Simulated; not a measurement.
# CHSe (quartet): wB97M-V, B2PLYP over vertical spin and charge gaps, def2-QZVPP

How well do these functionals follow the top wave-function level for CHSe (quartet) over vertical spin and charge gaps?

The runs use an electronic-structure code, Gaussian basis; def2-QZVPP, all electrons in the functionals, frozen cores in the correlation of double hybrids and RPA.

Plan: wB97M-V, B2PLYP, at charge 0, quartet; charge 0, doublet; charge 0, sextet; charge 1, triplet; charge 1, quintet.

10 further runs of the same task are left out: 10 set aside as unsound or not needed.

## (1) The system

The geometry is a PBE0/def2-TZVP stationary point (not a proven minimum). No spin-orbit coupling is included. The filled d shell of Se may be among the frozen orbitals whatever the setting's name suggests; the logs give the count.

3 atoms, charge 0, spin multiplicity 4.

Atoms are counted from 1 here; the program's logs count them from 0.

Bond lengths: C1–Se2 1.845 Å, Se2–H3 1.480 Å. Angles: C1–Se2–H3 96.5°.

No dispersion term is added; wB97M-V holds VV10 nonlocal correlation.

The geometry shown and the zero of energy belong to the point charge 0, quartet. The yardstick, RCCSD(T), and other wave-function levels (R restricted, U unrestricted, valence and pair active spaces) come from earlier runs.

## (2) wB97M-V, charge 0, quartet

in.yaml reads:

```yaml
crystal:
  periodic: [false, false, false]
  atoms:
    - {symbol: C, position_ang: [0.000000, 0.049902, 1.604900]}
    - {symbol: Se, position_ang: [0.000000, -0.025927, -0.238184]}
    - {symbol: H, position_ang: [0.000000, 1.436465, -0.465228]}
basis:
  gaussian: {orbitals: "def2-QZVPP.json"}
magnetization: {spin_polarized: true, initial_magnetization: 3}
hamiltonian: {xc: {name: wB97M-V}}
output: {orbitals: {seedname: orbitals}}
```

Launch:

```
$ dft run in.yaml --threads 1 --pin off --events-out ev --progress --plain --max-ram 2393MiB
```

The program printed, cut to the lines that bear on the results:

```text
Functional definition: wB97M-V
  name "wB97M-V"
  cite "Mardirossian & Head-Gordon, J. Chem. Phys. 144, 214110 (2016) doi:10.1063/1.4952647"
  cite "Becke, J. Chem. Phys. 107, 8554 (1997) doi:10.1063/1.475007"
  cite "Vydrov & Van Voorhis, J. Chem. Phys. 133, 244103 (2010) doi:10.1063/1.3521275"
  # Of w^i u^j: cxij and so on, Table III.
[...]
  gx(w, u) = 1 - cx + cx01*u + cx10*w
  gss(w, u) = css00 + css04*u^4 + css10*w + css20*w^2 + css43*w^4*u^3
  gos(w, u) = cos00 + cos10*w + (cos20 + cos21*u)*w^2 + (cos60 + cos61*u)*w^6
[...]
      + integral(e_c_pw_mod_opposite_spin*gos(b97_w_opposite, b97_u_opposite)) + vv10(b, c)
766 factors; their error is unknown
135 factors; integrals over basis functions are off by at most 6.0e-5 eV
[...]
mean field -66393.81118582 eV, -2439.9275577371 hartree, gradient 5.4e-5 eV, S^2 3.756931; 1 other end points of the search recorded, 0 dependent functions left out
reference -66393.81122253 eV, -2439.9275590865 hartree; 22, 19 occupied and 154, 157 virtual orbitals, 766 factors
Total energy: -66393.81122253 eV, -2439.9275590865 hartree
```

It took 19 s on 1 thread of Arm Neoverse V2, shared host; peak memory 0.45 GiB.

From the report: ⟨S²⟩ of the determinant 3.757 (pure quartet: 3.75).

## (3) wB97M-V, charge 0, doublet

Changes to in.yaml since step 2:

```diff
@@ -8,3 +8,3 @@
   gaussian: {orbitals: "def2-QZVPP.json"}
-magnetization: {spin_polarized: true, initial_magnetization: 3}
+magnetization: {spin_polarized: true, initial_magnetization: 1}
 hamiltonian: {xc: {name: wB97M-V}}
```

The command is unchanged.

The program printed, cut to the lines that bear on the results:

```text
Functional definition: wB97M-V
  name "wB97M-V"
  cite "Mardirossian & Head-Gordon, J. Chem. Phys. 144, 214110 (2016) doi:10.1063/1.4952647"
  cite "Becke, J. Chem. Phys. 107, 8554 (1997) doi:10.1063/1.475007"
  cite "Vydrov & Van Voorhis, J. Chem. Phys. 133, 244103 (2010) doi:10.1063/1.3521275"
  # Of w^i u^j: cxij and so on, Table III.
[...]
  gx(w, u) = 1 - cx + cx01*u + cx10*w
  gss(w, u) = css00 + css04*u^4 + css10*w + css20*w^2 + css43*w^4*u^3
  gos(w, u) = cos00 + cos10*w + (cos20 + cos21*u)*w^2 + (cos60 + cos61*u)*w^6
[...]
      + integral(e_c_pw_mod_opposite_spin*gos(b97_w_opposite, b97_u_opposite)) + vv10(b, c)
766 factors; their error is unknown
135 factors; integrals over basis functions are off by at most 6.0e-5 eV
[...]
mean field -66395.86235678 eV, -2440.0029368798 hartree, gradient 4.0e-5 eV, S^2 0.762669; 1 other end points of the search recorded, 0 dependent functions left out
reference -66395.86239422 eV, -2440.0029382557 hartree; 21, 20 occupied and 155, 156 virtual orbitals, 766 factors
Total energy: -66395.86239422 eV, -2440.0029382557 hartree
```

Wall time 28 s (1 thread of Arm Neoverse V2, shared host); peak memory 0.46 GiB.

From the report: ⟨S²⟩ of the determinant 0.763 (pure doublet: 0.75).

From charge 0, quartet: -2.051 eV.

## (4) wB97M-V, charge 0, sextet

Changes to in.yaml since step 3:

```diff
@@ -8,3 +8,3 @@
   gaussian: {orbitals: "def2-QZVPP.json"}
-magnetization: {spin_polarized: true, initial_magnetization: 1}
+magnetization: {spin_polarized: true, initial_magnetization: 5}
 hamiltonian: {xc: {name: wB97M-V}}
```

Launched as before.

The program printed, cut to the lines that bear on the results:

```text
Functional definition: wB97M-V
  name "wB97M-V"
  cite "Mardirossian & Head-Gordon, J. Chem. Phys. 144, 214110 (2016) doi:10.1063/1.4952647"
  cite "Becke, J. Chem. Phys. 107, 8554 (1997) doi:10.1063/1.475007"
  cite "Vydrov & Van Voorhis, J. Chem. Phys. 133, 244103 (2010) doi:10.1063/1.3521275"
  # Of w^i u^j: cxij and so on, Table III.
[...]
  gx(w, u) = 1 - cx + cx01*u + cx10*w
  gss(w, u) = css00 + css04*u^4 + css10*w + css20*w^2 + css43*w^4*u^3
  gos(w, u) = cos00 + cos10*w + (cos20 + cos21*u)*w^2 + (cos60 + cos61*u)*w^6
[...]
      + integral(e_c_pw_mod_opposite_spin*gos(b97_w_opposite, b97_u_opposite)) + vv10(b, c)
766 factors; their error is unknown
135 factors; integrals over basis functions are off by at most 6.0e-5 eV
[...]
mean field -66388.17608378 eV, -2439.7204715569 hartree, gradient 4.3e-5 eV, S^2 8.754732; 2 other end points of the search recorded, 0 dependent functions left out
reference -66388.17611756 eV, -2439.7204727984 hartree; 23, 18 occupied and 153, 158 virtual orbitals, 766 factors
Total energy: -66388.17611756 eV, -2439.7204727984 hartree
```

Wall time 28 s (1 thread of Arm Neoverse V2, shared host); peak memory 0.46 GiB.

From the report: ⟨S²⟩ of the determinant 8.755 (pure sextet: 8.75).

From charge 0, quartet: +5.635 eV.

## (5) wB97M-V, charge 1, triplet

Changes to in.yaml since step 4:

```diff
@@ -8,3 +8,4 @@
   gaussian: {orbitals: "def2-QZVPP.json"}
-magnetization: {spin_polarized: true, initial_magnetization: 5}
+total_charge: 1
+magnetization: {spin_polarized: true, initial_magnetization: 2}
 hamiltonian: {xc: {name: wB97M-V}}
```

The command is unchanged.

The program printed, cut to the lines that bear on the results:

```text
Functional definition: wB97M-V
  name "wB97M-V"
  cite "Mardirossian & Head-Gordon, J. Chem. Phys. 144, 214110 (2016) doi:10.1063/1.4952647"
  cite "Becke, J. Chem. Phys. 107, 8554 (1997) doi:10.1063/1.475007"
  cite "Vydrov & Van Voorhis, J. Chem. Phys. 133, 244103 (2010) doi:10.1063/1.3521275"
  # Of w^i u^j: cxij and so on, Table III.
[...]
  gx(w, u) = 1 - cx + cx01*u + cx10*w
  gss(w, u) = css00 + css04*u^4 + css10*w + css20*w^2 + css43*w^4*u^3
  gos(w, u) = cos00 + cos10*w + (cos20 + cos21*u)*w^2 + (cos60 + cos61*u)*w^6
[...]
      + integral(e_c_pw_mod_opposite_spin*gos(b97_w_opposite, b97_u_opposite)) + vv10(b, c)
766 factors; their error is unknown
135 factors; integrals over basis functions are off by at most 6.0e-5 eV
[...]
mean field -66385.49248639 eV, -2439.6218511719 hartree, gradient 7.9e-5 eV, S^2 2.109708; 2 other end points of the search recorded, 0 dependent functions left out
reference -66385.49252662 eV, -2439.6218526502 hartree; 21, 19 occupied and 155, 157 virtual orbitals, 766 factors
Total energy: -66385.49252662 eV, -2439.6218526502 hartree
```

Wall time 23 s (1 thread of Arm Neoverse V2, shared host); peak memory 0.44 GiB.

From the report: ⟨S²⟩ of the determinant 2.110 (pure triplet: 2.00).

From charge 0, quartet: +8.319 eV.

## (6) wB97M-V, charge 1, quintet

Changes to in.yaml since step 5:

```diff
@@ -9,3 +9,3 @@
 total_charge: 1
-magnetization: {spin_polarized: true, initial_magnetization: 2}
+magnetization: {spin_polarized: true, initial_magnetization: 4}
 hamiltonian: {xc: {name: wB97M-V}}
```

Launched as before.

The program printed, cut to the lines that bear on the results:

```text
Functional definition: wB97M-V
  name "wB97M-V"
  cite "Mardirossian & Head-Gordon, J. Chem. Phys. 144, 214110 (2016) doi:10.1063/1.4952647"
  cite "Becke, J. Chem. Phys. 107, 8554 (1997) doi:10.1063/1.475007"
  cite "Vydrov & Van Voorhis, J. Chem. Phys. 133, 244103 (2010) doi:10.1063/1.3521275"
  # Of w^i u^j: cxij and so on, Table III.
[...]
  gx(w, u) = 1 - cx + cx01*u + cx10*w
  gss(w, u) = css00 + css04*u^4 + css10*w + css20*w^2 + css43*w^4*u^3
  gos(w, u) = cos00 + cos10*w + (cos20 + cos21*u)*w^2 + (cos60 + cos61*u)*w^6
[...]
      + integral(e_c_pw_mod_opposite_spin*gos(b97_w_opposite, b97_u_opposite)) + vv10(b, c)
766 factors; their error is unknown
135 factors; integrals over basis functions are off by at most 6.0e-5 eV
[...]
mean field -66383.34504668 eV, -2439.5429342183 hartree, gradient 4.0e-5 eV, S^2 6.004006; 0 other end points of the search recorded, 0 dependent functions left out
reference -66383.34508690 eV, -2439.5429356960 hartree; 22, 18 occupied and 154, 158 virtual orbitals, 766 factors
Total energy: -66383.34508690 eV, -2439.5429356960 hartree
```

Run time: 18 s. Hardware: 1 thread of Arm Neoverse V2, shared host; peak memory 0.45 GiB.

From the report: ⟨S²⟩ of the determinant 6.004 (pure quintet: 6.00).

From charge 0, quartet: +10.466 eV.

## (7) B2PLYP, charge 0, quartet

in.yaml reads:

```yaml
crystal:
  periodic: [false, false, false]
  atoms:
    - {symbol: C, position_ang: [0.000000, 0.049902, 1.604900]}
    - {symbol: Se, position_ang: [0.000000, -0.025927, -0.238184]}
    - {symbol: H, position_ang: [0.000000, 1.436465, -0.465228]}
basis:
  gaussian: {orbitals: "def2-QZVPP.json"}
magnetization: {spin_polarized: true, initial_magnetization: 3}
hamiltonian: {xc: {name: B2PLYP}}
correlation: {electrons: outside_noble_gas}
```

The command is unchanged.

The program printed, cut to the lines that bear on the results:

```text
Functional definition: B2PLYP
  name "B2PLYP"
  cite "Grimme, J. Chem. Phys. 124, 034108 (2006) doi:10.1063/1.2148954"
  cite "Becke, Phys. Rev. A 38, 3098 (1988) doi:10.1103/PhysRevA.38.3098"
  cite "Lee, Yang & Parr, Phys. Rev. B 37, 785 (1988) doi:10.1103/PhysRevB.37.785"
[...]
1121 factors; integrals over basis functions are off by at most 1.2e-3 eV
[...]
mean field -66383.64300442 eV, -2439.5538839631 hartree, gradient 2.9e-6 eV, S^2 3.762153; 0 other end points of the search recorded, 0 dependent functions left out
15 core orbitals not correlated: weight in the atoms' cores, before any rotation towards them, 1.000 or more for the frozen orbitals, at most 0.000 for the correlated occupied ones
reference -66383.64312867 eV, -2439.5538885293 hartree; 7, 4 occupied and 154, 157 virtual orbitals, 1121 factors
second order -8.39466665 eV of doubles, -0.00000000 eV of singles
Total energy: -66385.90968867 eV, -2439.6371830728 hartree
```

Wall time 11 s (1 thread of Arm Neoverse V2, shared host); peak memory 0.42 GiB.

From the report: ⟨S²⟩ of the determinant 3.762 (pure quartet: 3.75).

## (8) B2PLYP, charge 0, doublet

Changes to in.yaml since step 7:

```diff
@@ -8,3 +8,3 @@
   gaussian: {orbitals: "def2-QZVPP.json"}
-magnetization: {spin_polarized: true, initial_magnetization: 3}
+magnetization: {spin_polarized: true, initial_magnetization: 1}
 hamiltonian: {xc: {name: B2PLYP}}
```

Launched as before.

The program printed, cut to the lines that bear on the results:

```text
Functional definition: B2PLYP
  name "B2PLYP"
  cite "Grimme, J. Chem. Phys. 124, 034108 (2006) doi:10.1063/1.2148954"
  cite "Becke, Phys. Rev. A 38, 3098 (1988) doi:10.1103/PhysRevA.38.3098"
  cite "Lee, Yang & Parr, Phys. Rev. B 37, 785 (1988) doi:10.1103/PhysRevB.37.785"
[...]
1121 factors; integrals over basis functions are off by at most 1.2e-3 eV
[...]
mean field -66385.32153781 eV, -2439.6155689275 hartree, gradient 6.3e-6 eV, S^2 0.762851; 4 other end points of the search recorded, 0 dependent functions left out
15 core orbitals not correlated: weight in the atoms' cores, before any rotation towards them, 1.000 or more for the frozen orbitals, at most 0.000 for the correlated occupied ones
reference -66385.32165921 eV, -2439.6155733886 hartree; 6, 5 occupied and 155, 156 virtual orbitals, 1121 factors
second order -9.84270842 eV of doubles, -0.00000000 eV of singles
Total energy: -66387.97919048 eV, -2439.7132358615 hartree
```

It took 20 s on 1 thread of Arm Neoverse V2, shared host; peak memory 0.43 GiB.

From the report: ⟨S²⟩ of the determinant 0.763 (pure doublet: 0.75).

From charge 0, quartet: -2.070 eV.

## (9) B2PLYP, charge 0, sextet

Changes to in.yaml since step 8:

```diff
@@ -8,3 +8,3 @@
   gaussian: {orbitals: "def2-QZVPP.json"}
-magnetization: {spin_polarized: true, initial_magnetization: 1}
+magnetization: {spin_polarized: true, initial_magnetization: 5}
 hamiltonian: {xc: {name: B2PLYP}}
```

The command is unchanged.

The program printed, cut to the lines that bear on the results:

```text
Functional definition: B2PLYP
  name "B2PLYP"
  cite "Grimme, J. Chem. Phys. 124, 034108 (2006) doi:10.1063/1.2148954"
  cite "Becke, Phys. Rev. A 38, 3098 (1988) doi:10.1103/PhysRevA.38.3098"
  cite "Lee, Yang & Parr, Phys. Rev. B 37, 785 (1988) doi:10.1103/PhysRevB.37.785"
[...]
1121 factors; integrals over basis functions are off by at most 1.2e-3 eV
[...]
mean field -66378.22938194 eV, -2439.3549370063 hartree, gradient 6.4e-6 eV, S^2 8.759922; 2 other end points of the search recorded, 0 dependent functions left out
15 core orbitals not correlated: weight in the atoms' cores, before any rotation towards them, 1.000 or more for the frozen orbitals, at most 0.000 for the correlated occupied ones
reference -66378.22950350 eV, -2439.3549414738 hartree; 8, 3 occupied and 153, 158 virtual orbitals, 1121 factors
second order -7.57822455 eV of doubles, -0.00000000 eV of singles
Total energy: -66380.27562413 eV, -2439.4301350200 hartree
```

Wall time 14 s (1 thread of Arm Neoverse V2, shared host); peak memory 0.42 GiB.

From the report: ⟨S²⟩ of the determinant 8.760 (pure sextet: 8.75).

From charge 0, quartet: +5.634 eV.

## (10) B2PLYP, charge 1, triplet

Changes to in.yaml since step 9:

```diff
@@ -8,3 +8,4 @@
   gaussian: {orbitals: "def2-QZVPP.json"}
-magnetization: {spin_polarized: true, initial_magnetization: 5}
+total_charge: 1
+magnetization: {spin_polarized: true, initial_magnetization: 2}
 hamiltonian: {xc: {name: B2PLYP}}
```

Same command.

The program printed, cut to the lines that bear on the results:

```text
Functional definition: B2PLYP
  name "B2PLYP"
  cite "Grimme, J. Chem. Phys. 124, 034108 (2006) doi:10.1063/1.2148954"
  cite "Becke, Phys. Rev. A 38, 3098 (1988) doi:10.1103/PhysRevA.38.3098"
  cite "Lee, Yang & Parr, Phys. Rev. B 37, 785 (1988) doi:10.1103/PhysRevB.37.785"
[...]
1121 factors; integrals over basis functions are off by at most 1.2e-3 eV
[...]
mean field -66375.38877873 eV, -2439.2505467638 hartree, gradient 5.2e-6 eV, S^2 2.196853; 4 other end points of the search recorded, 0 dependent functions left out
15 core orbitals not correlated: weight in the atoms' cores, before any rotation towards them, 1.000 or more for the frozen orbitals, at most 0.000 for the correlated occupied ones
reference -66375.38890389 eV, -2439.2505513634 hartree; 6, 4 occupied and 155, 157 virtual orbitals, 1121 factors
second order -8.40585221 eV of doubles, -0.00000000 eV of singles
Total energy: -66377.65848399 eV, -2439.3339568936 hartree
```

Wall time 17 s (1 thread of Arm Neoverse V2, shared host); peak memory 0.42 GiB.

From the report: ⟨S²⟩ of the determinant 2.197 (pure triplet: 2.00).

From charge 0, quartet: +8.251 eV.

## (11) B2PLYP, charge 1, quintet

Changes to in.yaml since step 10:

```diff
@@ -9,3 +9,3 @@
 total_charge: 1
-magnetization: {spin_polarized: true, initial_magnetization: 2}
+magnetization: {spin_polarized: true, initial_magnetization: 4}
 hamiltonian: {xc: {name: B2PLYP}}
```

Same command.

The program printed, cut to the lines that bear on the results:

```text
Functional definition: B2PLYP
  name "B2PLYP"
  cite "Grimme, J. Chem. Phys. 124, 034108 (2006) doi:10.1063/1.2148954"
  cite "Becke, Phys. Rev. A 38, 3098 (1988) doi:10.1103/PhysRevA.38.3098"
  cite "Lee, Yang & Parr, Phys. Rev. B 37, 785 (1988) doi:10.1103/PhysRevB.37.785"
[...]
1121 factors; integrals over basis functions are off by at most 1.2e-3 eV
[...]
mean field -66373.61116822 eV, -2439.1852207826 hartree, gradient 6.7e-6 eV, S^2 6.007908; 0 other end points of the search recorded, 0 dependent functions left out
15 core orbitals not correlated: weight in the atoms' cores, before any rotation towards them, 1.000 or more for the frozen orbitals, at most 0.000 for the correlated occupied ones
reference -66373.61129593 eV, -2439.1852254758 hartree; 7, 3 occupied and 154, 158 virtual orbitals, 1121 factors
second order -6.75485239 eV of doubles, -0.00000000 eV of singles
Total energy: -66375.43510607 eV, -2439.2522492624 hartree
```

Run time: 11 s. Hardware: 1 thread of Arm Neoverse V2, shared host; peak memory 0.41 GiB.

From the report: ⟨S²⟩ of the determinant 6.008 (pure quintet: 6.00).

From charge 0, quartet: +10.475 eV.

## (12) The comparison

No level is safe as a reference over these points; RCCSD(T) serves as a yardstick only. It comes from earlier runs at the same points. Energies in eV, counted from charge 0, quartet; blanks weren't run or aren't comparable.

```
   level  quartet to doublet  quartet to sextet  ionisation to the triplet cation  ionisation to the quintet cation
RCCSD(T)              -1.958              5.604                             8.261                            10.449
 wB97M-V              -2.051              5.635                             8.319                            10.466
  B2PLYP              -2.070              5.634                             8.251                            10.475
```

Largest miss and mean time a point (RCCSD(T) took 7.8 min a point; shared hosts):

```
  level  largest miss (eV)               where  time a point
wB97M-V             -0.093  quartet to doublet          23 s
 B2PLYP             -0.111  quartet to doublet          14 s
```

## (13) Results

| quantity | value |
| --- | --- |
| quartet to doublet, RCCSD(T) | -1.958 eV |
| quartet to sextet, RCCSD(T) | 5.604 eV |
| ionisation to the triplet cation, RCCSD(T) | 8.261 eV |
| ionisation to the quintet cation, RCCSD(T) | 10.449 eV |
| largest miss, wB97M-V | -0.093 eV (quartet to doublet) |
| largest miss, B2PLYP | -0.111 eV (quartet to doublet) |

**Reading.** Of the functionals, wB97M-V keep the smallest largest miss at the points compared (at most 0.093 eV) and B2PLYP strays most (0.111 eV, at quartet to doublet). Functionals and the yardstick converge differently with the basis, so part of each miss in def2-QZVPP is the basis. The yardstick itself may be off where one determinant is a poor start.
